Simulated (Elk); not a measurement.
**virtual crystal (Z = 63.7, 47): a single-point run**

The task is a single-point run on virtual crystal (Z = 63.7, 47). The structure is shown as the input types it.

Program: Elk 11.2.3 with local patches. These are calculated values, not measurements.

### Step 1. The starting structure

Symmetry: Pm-3m, No. 221, cubic system. Conventional cell: a = 3.654 Å, b = 3.654 Å, c = 3.654 Å, α = 90.00°, β = 90.00°, γ = 90.00°. Gd (site symmetry m-3m) is surrounded by 8 Ag at 3.16 Å. Ag (site symmetry m-3m) is surrounded by 8 Gd at 3.16 Å.

Coordinates:

```cif
data_structure
_symmetry_space_group_name_H-M 'P 1'
_symmetry_Int_Tables_number 1
_cell_length_a 3.6540
_cell_length_b 3.6540
_cell_length_c 3.6540
_cell_angle_alpha 90.000
_cell_angle_beta 90.000
_cell_angle_gamma 90.000
_cell_volume 48.79
loop_
_atom_site_label
_atom_site_type_symbol
_atom_site_fract_x
_atom_site_fract_y
_atom_site_fract_z
_atom_site_occupancy
Gd1 Gd 0.00000 0.00000 0.00000 1
Ag1 Ag 0.50000 0.50000 0.50000 1
```

### Step 2. Input and run

File elk.in:

```
tasks
  0

xctype
  77

rgkmax
  7.5

gmaxvr
  14.0

lmaxapw
  8

lmaxo
  6

lmaxi
  3

nrmtscf
  1.5

nempty
  6

epspot
  1e-06

epsengy
  1e-05

maxscl
  60

lradstp
  4

swidth
  0.002

reducebf
  0.5

spinpol
  .true.

tforce
  .false.

sppath
  './'

avec
  6.90505270203 0.00000000000 0.00000000000
  0.00000000000 6.90505270203 0.00000000000
  0.00000000000 0.00000000000 6.90505270203

atoms
  2
  'Gd_v1.in'
  1
  0.000000000000 0.000000000000 0.000000000000   0.000 0.000 -0.500
  'Ag.in'
  1
  0.500000000000 0.500000000000 0.500000000000   0.000 0.000 0.000

ngridk
  9 9 9
```

File Gd_v1.in:

```
 'Gd_v1'    : spsymb
 'gadolinium'                               : spname
  -63.7000    : spzn
   286649.2145                              : spmass
  0.250000E-06    2.9400    53.5701    700    : rminsp, rmt, rmaxsp, nrmt
  21                                        : nstsp
   1   0   1   2.00000  T    : nsp, lsp, ksp, occsp, spcore
   2   0   1   2.00000  T
   2   1   1   2.00000  T
   2   1   2   4.00000  T
   3   0   1   2.00000  T
   3   1   1   2.00000  T
   3   1   2   4.00000  T
   3   2   2   4.00000  T
   3   2   3   6.00000  T
   4   0   1   2.00000  T
   4   1   1   2.00000  T
   4   1   2   4.00000  T
   4   2   2   4.00000  T
   4   2   3   6.00000  T
   4   3   3   3.00000  F
   4   3   4   4.00000  F
   5   0   1   2.00000  F
   5   1   1   2.00000  F
   5   1   2   4.00000  F
   5   2   2   0.70000  F
   6   0   1   2.00000  F
   1                                        : apword
    0.1500   0  F                           : apwe0, apwdm, apwve
   0                                        : nlx
   7                                        : nlorb
   0   2                                    : lorbl, lorbord
    0.1500   0  F                           : lorbe0, lorbdm, lorbve
    0.1500   1  F
   1   2                                    : lorbl, lorbord
    0.1500   0  F                           : lorbe0, lorbdm, lorbve
    0.1500   1  F
   2   2                                    : lorbl, lorbord
    0.1500   0  F                           : lorbe0, lorbdm, lorbve
    0.1500   1  F
   3   2                                    : lorbl, lorbord
    0.1500   0  F                           : lorbe0, lorbdm, lorbve
    0.1500   1  F
   3   2                                    : lorbl, lorbord
    0.1500   0  F                           : lorbe0, lorbdm, lorbve
   -0.3108   0  T
   0   2                                    : lorbl, lorbord
    0.1500   0  F                           : lorbe0, lorbdm, lorbve
   -1.8262   0  T
   1   2                                    : lorbl, lorbord
    0.1500   0  F                           : lorbe0, lorbdm, lorbve
   -0.9546   0  T
```

File Ag.in:

```
 'Ag'                                       : spsymb
 'silver'                                   : spname
  -47.0000                                  : spzn
   196631.6998                              : spmass
  0.291730E-06    2.7300    45.2731    600    : rminsp, rmt, rmaxsp, nrmt
  15                                        : nstsp
   1   0   1   2.00000  T                   : nsp, lsp, ksp, occsp, spcore
   2   0   1   2.00000  T
   2   1   1   2.00000  T
   2   1   2   4.00000  T
   3   0   1   2.00000  T
   3   1   1   2.00000  T
   3   1   2   4.00000  T
   3   2   2   4.00000  T
   3   2   3   6.00000  T
   4   0   1   2.00000  F
   4   1   1   2.00000  F
   4   1   2   4.00000  F
   4   2   2   4.00000  F
   4   2   3   6.00000  F
   5   0   1   1.00000  F
   1                                        : apword
    0.1500   0  F                           : apwe0, apwdm, apwve
   0                                        : nlx
   6                                        : nlorb
   0   2                                    : lorbl, lorbord
    0.1500   0  F                           : lorbe0, lorbdm, lorbve
    0.1500   1  F
   1   2                                    : lorbl, lorbord
    0.1500   0  F                           : lorbe0, lorbdm, lorbve
    0.1500   1  F
   2   2                                    : lorbl, lorbord
    0.1500   0  F                           : lorbe0, lorbdm, lorbve
    0.1500   1  F
   0   2                                    : lorbl, lorbord
    0.1500   0  F                           : lorbe0, lorbdm, lorbve
   -3.4920   0  T
   1   2                                    : lorbl, lorbord
    0.1500   0  F                           : lorbe0, lorbdm, lorbve
   -2.0961   0  T
   2   2                                    : lorbl, lorbord
    0.1500   0  F                           : lorbe0, lorbdm, lorbve
   -0.2735   0  T
```

Run with:

```sh
> OMP_NUM_THREADS=1 elk
```

stdout:

```text
┌─────────────────────────────────┐
│ Elk code version 11.2.3 started │
└─────────────────────────────────┘

Error(getxcdata): xctype not defined : 77
```

It took 0.02 s on 1 thread of Arm Neoverse N1, shared host; peak memory 0.05 GiB.

### Step 3. What went wrong

Nothing was computed: the input was turned down at the start. Its message: «Error(getxcdata): xctype not defined : 77  »

The functional or method isn't one that the program knows by that name.

The cure: name a functional from the program's list.

### Step 4. Outcome

| quantity | value |
| --- | --- |
| ending | refused |
| cause | unknown functional or method |

No usable result came of this input.
